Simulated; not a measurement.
# Tl: energies, forces and stress near the listed structure, part 2 of 2

Aim: see how energy, forces, stress and gap of Tl answer to moves of single atoms, random distortions, further strains and shifts, swapped elements, other functionals. Nothing is relaxed unless a step says so.

DFT PBEsol, scalar-relativistic, plane waves, PAW.

### 6 Functional and cell changed: r2SCAN

Against the listed cell: strain xx, yy, zz, yz, xz, xy = +2.8, +2.8, -3.2, +0.0, +0.0, +0.0 %.

The input, input.yaml:

```yaml
crystal:
  lattice:
    - [3.551591271, 0.0, 0.0]
    - [-1.7757956356, 3.0757682646, 0.0]
    - [0.0, 0.0, 5.3463215]
  atoms:
    - { symbol: Tl, position: [0.3333333333, 0.6666666667, 0.25] }
    - { symbol: Tl, position: [0.6666666667, 0.3333333333, 0.75] }
basis:
  ecutwfc: 500
kpoints:
  mp_grid: { grid: [15, 15, 8] }
hamiltonian:
  xc: r2scan
scf:
  occupations: { method: gaussian, width: 0.1 }
output:
  forces: true
  stress: true
  eigenvalues: true
```

Launch:

```
$ dft run input.yaml --threads 1 --pin off --max-ram 1331MiB --backend cpu --events-out ev --progress --plain --runs-dir out
```

Standard output, cut to the lines that bear on the results:

```text
Warning: RAYON_NUM_THREADS=1 ignored (pool sized by the plan → 1); use --threads N
[...]
Pseudopotentials: kind: paw
Pseudopotential: Tl, paw, valence charge 13, recommended cutoff 500 eV (meta_gga), Tl.paw
Functional definition: r2SCAN
[...]
Crystal: 2 atoms, lattice volume = 58.403 Å³
Basis set: ecut = 500 eV, 1519 PW (Γ), exchange–correlation on 108×108×160 points (64 copies of the dense FFT grid, shifted against one another)
Bands: 17, of which v1, the nominal top of the filled ones, is band 13 counted from 1 (12 counted from 0)
Symmetry: 24 space group operations
Space group: P63/mmc (ITA 194), of the structure as read, at distance tolerance 3.9e-5 Å
k-points: 135 of 1800
[...]
SCF iter   1: F=—  HF=-22917.175725 eV  |F-HF|=—  |Δ(HF+E_count)|=         —  Δρ=8.15e-3  dr2=3.35e-2  dr2_τ=1.23e-2  ethr=1.77e-3  ⟨swp⟩=6.0  Hψ=11933  notcnv=0
[...]
SCF iter   7: F=-22917.166624 eV  HF=-22917.166624 eV  |F-HF|=1.98e-8  |Δ(HF+E_count)|=   2.09e-7  Δρ=5.46e-6  dr2=2.79e-8  dr2_τ=5.18e-10  ethr=3.85e-10  ⟨swp⟩=5.0  Hψ=10403  notcnv=0
[...]
SCF converged after 7 iterations
Free energy (F): -22917.166624 eV
[...]
E sigma→0 (E₀):  -22917.165315 eV
Entropy (-TS):   -0.002618 eV (-1.309 meV/atom)
Fermi energy:    10.158642 eV
[...]
--- Forces (eV/Å), atoms counted from 1 ---
  atom   1  Tl    -0.00000000     0.00000000     0.00000000
  atom   2  Tl     0.00000000    -0.00000000    -0.00000000
[...]
--- Stress (GPa, compression-positive) ---
        0.941908      -0.000000       0.000000
       -0.000000       0.941908       0.000000
        0.000000       0.000000       1.521221
  P = ⅓ Tr σ = 1.1350 GPa (11.350 kbar)
--- Band table (eV; the first three rows and the last of 135) ---
  k-point 0: bands = ["-2.2919", "-2.0531", "-2.0531", "-2.0205", "-2.0205", "-2.0165", "-1.9907", "-1.9907", "-1.6040", "-1.6040", "-0.2345", "5.3194", "7.4826", "17.4127", "17.4127", "19.7057", "19.7057"]
[...]
```

Wall time 30 s (1 thread of an x86-64 CPU, shared host); peak memory 0.56 GiB.

### 7 Functional and cell changed: PBE

The change: strain xx, yy, zz, yz, xz, xy = +4.1, +4.1, +4.1, +0.0, +0.0, +0.0 %.

The input, input.yaml:

```yaml
crystal:
  lattice:
    - [3.5960008499, 0.0, 0.0]
    - [-1.798000425, 3.1142280881, 0.0]
    - [0.0, 0.0, 5.74881775]
  atoms:
    - { symbol: Tl, position: [0.3333333333, 0.6666666667, 0.25] }
    - { symbol: Tl, position: [0.6666666667, 0.3333333333, 0.75] }
basis:
  ecutwfc: 420
kpoints:
  mp_grid: { grid: [15, 15, 8] }
hamiltonian:
  xc: pbe
scf:
  occupations: { method: gaussian, width: 0.1 }
output:
  forces: true
  stress: true
  eigenvalues: true
```

Launch:

```
$ dft run input.yaml --threads 1 --pin off --max-ram 1331MiB --backend cpu --events-out ev --progress --plain --runs-dir out
```

Standard output, cut to the lines that bear on the results:

```text
Warning: RAYON_NUM_THREADS=1 ignored (pool sized by the plan → 1); use --threads N
[...]
[... 2 set-up lines as earlier in the session ...]
Functional definition: PBE
[...]
Crystal: 2 atoms, lattice volume = 64.380 Å³
Basis set: ecut = 420 eV, 1243 PW (Γ), exchange–correlation on 50×50×80 points (8 copies of the dense FFT grid, shifted against one another)
Bands: 17, of which v1, the nominal top of the filled ones, is band 13 counted from 1 (12 counted from 0)
[... 1 set-up line as earlier in the session ...]
Space group: P63/mmc (ITA 194), of the structure as read, at distance tolerance 4.0e-5 Å
k-points: 135 of 1800
[...]
SCF iter   1: F=—  HF=-22888.300754 eV  |F-HF|=—  |Δ(HF+E_count)|=         —  Δρ=5.13e-4  dr2=1.26e-4  ethr=1.77e-3  ⟨swp⟩=5.9  Hψ=11052  notcnv=0
[...]
SCF iter   6: F=-22888.299152 eV  HF=-22888.299152 eV  |F-HF|=2.73e-10  |Δ(HF+E_count)|=   4.91e-9  Δρ=1.66e-6  dr2=1.30e-9  ethr=2.21e-10  ⟨swp⟩=2.5  Hψ=7777  notcnv=0
[...]
SCF converged after 6 iterations
Free energy (F): -22888.299152 eV
[...]
E sigma→0 (E₀):  -22888.296365 eV
Entropy (-TS):   -0.005574 eV (-2.787 meV/atom)
Fermi energy:    8.820755 eV
[...]
--- Forces (eV/Å), atoms counted from 1 ---
  atom   1  Tl     0.00000000    -0.00000000     0.00000000
  atom   2  Tl    -0.00000000     0.00000000    -0.00000000
[...]
--- Stress (GPa, compression-positive) ---
       -0.463802       0.000000      -0.000000
        0.000000      -0.463802       0.000000
       -0.000000       0.000000      -1.011674
  P = ⅓ Tr σ = -0.6464 GPa (-6.464 kbar)
--- Band table (eV; the first three rows and the last of 135) ---
  k-point 0: bands = ["-2.7806", "-2.6440", "-2.6273", "-2.6273", "-2.5898", "-2.5898", "-2.5449", "-2.5449", "-2.2936", "-2.2936", "-0.4654", "3.6648", "6.4348", "16.0342", "16.0342", "17.8666", "17.8666"]
[...]
```

Wall time 13 s (1 thread of an x86-64 CPU, shared host); peak memory 0.42 GiB.

### 8 A change within the space group


input.yaml: that of step 7 with these lines changed.

```diff
@@ -2,5 +2,5 @@
   lattice:
-    - [3.5960008499, 0.0, 0.0]
-    - [-1.798000425, 3.1142280881, 0.0]
-    - [0.0, 0.0, 5.74881775]
+    - [3.635883071, 0.0, 0.0]
+    - [-1.8179415355, 3.1487671047, 0.0]
+    - [0.0, 0.0, 5.31532625]
   atoms:
@@ -13,3 +13,3 @@
 hamiltonian:
-  xc: pbe
+  xc: pbesol
 scf:
```

Launch:

```
$ dft run input.yaml --threads 1 --pin off --max-ram 1331MiB --backend cpu --events-out ev --progress --plain --runs-dir out
```

Standard output, cut to the lines that bear on the results:

```text
Warning: RAYON_NUM_THREADS=1 ignored (pool sized by the plan → 1); use --threads N
[...]
[... 3 set-up lines as earlier in the session ...]
[...]
Crystal: 2 atoms, lattice volume = 60.853 Å³
Basis set: ecut = 420 eV, 1157 PW (Γ), exchange–correlation on 50×50×72 points (8 copies of the dense FFT grid, shifted against one another)
Bands: 17, of which v1, the nominal top of the filled ones, is band 13 counted from 1 (12 counted from 0)
[... 2 set-up lines as earlier in the session ...]
k-points: 135 of 1800
[...]
SCF iter   1: F=—  HF=-22591.329365 eV  |F-HF|=—  |Δ(HF+E_count)|=         —  Δρ=2.57e-3  dr2=4.54e-3  ethr=1.77e-3  ⟨swp⟩=5.9  Hψ=11217  notcnv=0
[...]
SCF iter   6: F=-22591.325811 eV  HF=-22591.325811 eV  |F-HF|=1.39e-8  |Δ(HF+E_count)|=   7.36e-8  Δρ=6.98e-6  dr2=2.30e-8  ethr=3.85e-10  ⟨swp⟩=4.6  Hψ=7461  notcnv=0
[...]
SCF converged after 6 iterations
Free energy (F): -22591.325811 eV
[...]
E sigma→0 (E₀):  -22591.323993 eV
Entropy (-TS):   -0.003636 eV (-1.818 meV/atom)
Fermi energy:    9.411800 eV
[...]
--- Forces (eV/Å), atoms counted from 1 ---
  atom   1  Tl     0.00000000     0.00000000     0.00000000
  atom   2  Tl     0.00000000    -0.00000000     0.00000000
[...]
--- Stress (GPa, compression-positive) ---
       -2.119701       0.000000       0.000000
        0.000000      -2.119701       0.000000
        0.000000       0.000000      -0.803814
  P = ⅓ Tr σ = -1.6811 GPa (-16.811 kbar)
--- Band table (eV; the first three rows and the last of 135) ---
  k-point 0: bands = ["-2.2775", "-2.0641", "-2.0641", "-2.0577", "-2.0577", "-2.0020", "-1.9987", "-1.9987", "-1.6591", "-1.6591", "-0.2988", "5.0664", "7.0662", "15.9229", "15.9229", "18.1215", "18.1215"]
[...]
```

Run time: 13 s. Hardware: 1 thread of an x86-64 CPU, shared host; peak memory 0.41 GiB.

### 9 A change within a subgroup

What differs from the listed cell: strain xx, yy, zz, yz, xz, xy = -1.4, -0.5, +0.6, +0.0, +0.0, +0.8 %; atoms moved by 0.10 Å root mean square, at most 0.10 Å.

The input, input.yaml:

```yaml
crystal:
  lattice:
    - [3.4085129391, 0.0268185472, 0.0]
    - [-1.6810309264, 2.9652666428, 0.0]
    - [0.0, 0.0, 5.5567135]
  atoms:
    - { symbol: Tl, position: [0.3500390782, 0.6499609218, 0.25] }
    - { symbol: Tl, position: [0.6499609218, 0.3500390782, 0.75] }
basis:
  ecutwfc: 420
kpoints:
  mp_grid: { grid: [12, 12, 8] }
hamiltonian:
  xc: pbesol
scf:
  occupations: { method: gaussian, width: 0.1 }
output:
  forces: true
  stress: true
  eigenvalues: true
  populations: true
```

Launch:

```
$ dft run input.yaml --threads 1 --pin off --max-ram 1331MiB --backend cpu --events-out ev --progress --plain --runs-dir out
```

Standard output, cut to the lines that bear on the results:

```text
Warning: crystal.lattice misses the space group found at crystal.symmetry.tolerance 1.0e-5 in a digit that the deck types, which is why this is a warning: making the lattice exact moves one of its numbers by a whole unit of that number's last typed decimal, or more. The operation that it [...]
Warning: RAYON_NUM_THREADS=1 ignored (pool sized by the plan → 1); use --threads N
[...]
[... 3 set-up lines as earlier in the session ...]
[...]
Crystal: 2 atoms, lattice volume = 56.413 Å³
Basis set: ecut = 420 eV, 1099 PW (Γ), exchange–correlation on 48×48×80 points (8 copies of the dense FFT grid, shifted against one another)
Bands: 17, of which v1, the nominal top of the filled ones, is band 13 counted from 1 (12 counted from 0)
Symmetry: 8 space group operations
Space group: Cmcm (ITA 63), of the structure as read, at distance tolerance 3.8e-5 Å
k-points: 215 of 1152
[...]
SCF iter   1: F=—  HF=-22591.343821 eV  |F-HF|=—  |Δ(HF+E_count)|=         —  Δρ=2.64e-3  dr2=4.63e-3  ethr=1.77e-3  ⟨swp⟩=5.8  Hψ=17966  notcnv=0
[...]
SCF iter   6: F=-22591.340072 eV  HF=-22591.340072 eV  |F-HF|=2.14e-9  |Δ(HF+E_count)|=   3.19e-8  Δρ=4.03e-6  dr2=7.59e-9  ethr=3.85e-10  ⟨swp⟩=4.6  Hψ=11385  notcnv=0
[...]
SCF converged after 6 iterations
Free energy (F): -22591.340072 eV
[...]
E sigma→0 (E₀):  -22591.338490 eV
Entropy (-TS):   -0.003162 eV (-1.581 meV/atom)
Fermi energy:    10.454577 eV
[...]
--- Forces (eV/Å), atoms counted from 1 ---
  atom   1  Tl    -0.06972907     0.04025810     0.00000000
  atom   2  Tl     0.06972907    -0.04025810     0.00000000
[...]
--- Stress (GPa, compression-positive) ---
        0.887220      -0.389991       0.000000
       -0.389991       0.436898       0.000000
        0.000000       0.000000       0.281709
  P = ⅓ Tr σ = 0.5353 GPa (5.353 kbar)
--- Band table (eV; the first three rows and the last of 215) ---
  k-point 0: bands = ["-1.3764", "-1.1697", "-1.1216", "-1.0870", "-1.0770", "-1.0197", "-1.0082", "-0.8935", "-0.7031", "-0.5757", "0.2620", "5.1812", "7.4380", "18.5587", "18.8784", "20.1222", "20.6761"]
[...]
--- Löwdin populations: 2 sites ---
  site symbol       q [e]
     0     Tl     12.9805
     1     Tl     12.9805
  spilling = 0.001503 (of n_electrons = 26.000000)
```

Wall time 20 s (1 thread of an x86-64 CPU, shared host); peak memory 0.45 GiB.

Site by site:

```tsv
atom	Löwdin electrons
Tl1	12.98
Tl2	12.98
```

Sizes of the forces (eV/Å): Tl1 0.08, Tl2 0.08.

### 10 Summary of results

The summary covers parts 1 to 2.

| step | case | energy (meV/atom) | pressure (GPa) | largest force (eV/Å) | gap on the mesh (eV) |
| --- | --- | --- | --- | --- | --- |
| 2 | a single atom displaced | +0.0 | 0.0 | 0.06 | 0.00 |
| 3 | random moves and strain, cell strained | +16.4 | -2.1 | 0.09 | 0.00 |
| 5 | one element swapped, cell strained: Tl → Sc | n/a | -11.6 | 0.00 | 0.00 |
| 6 | functional and cell changed: r2SCAN | n/a | 1.1 | 0.00 | 0.00 |
| 7 | functional and cell changed: PBE | n/a | -0.6 | 0.00 | 0.00 |
| 8 | a change within the space group | +11.7* | -1.7 | 0.00 | 0.00 |
| 9 | a change within a subgroup | +4.4 | 0.5 | 0.08 | 0.00 |

Energies are counted from step 2, with the smearing taken to zero; a star marks another k mesh, which can shift energies by itself, so starred rows don't rank against the others. Other atoms or functionals have another zero of energy (n/a). A gap of 0.00 means none on the mesh at this level.

Among the distorted cells of the listed formula and level the largest force, 0.09 eV/Å, comes in step 3, shared by 2 atoms. The pressure is 0.5 GPa in the smallest cell and -2.1 GPa in the largest; between them shape and moved atoms count too. The distorted cells of the listed formula and level show no gap on the mesh. Spin-orbit coupling is left out for Tl.
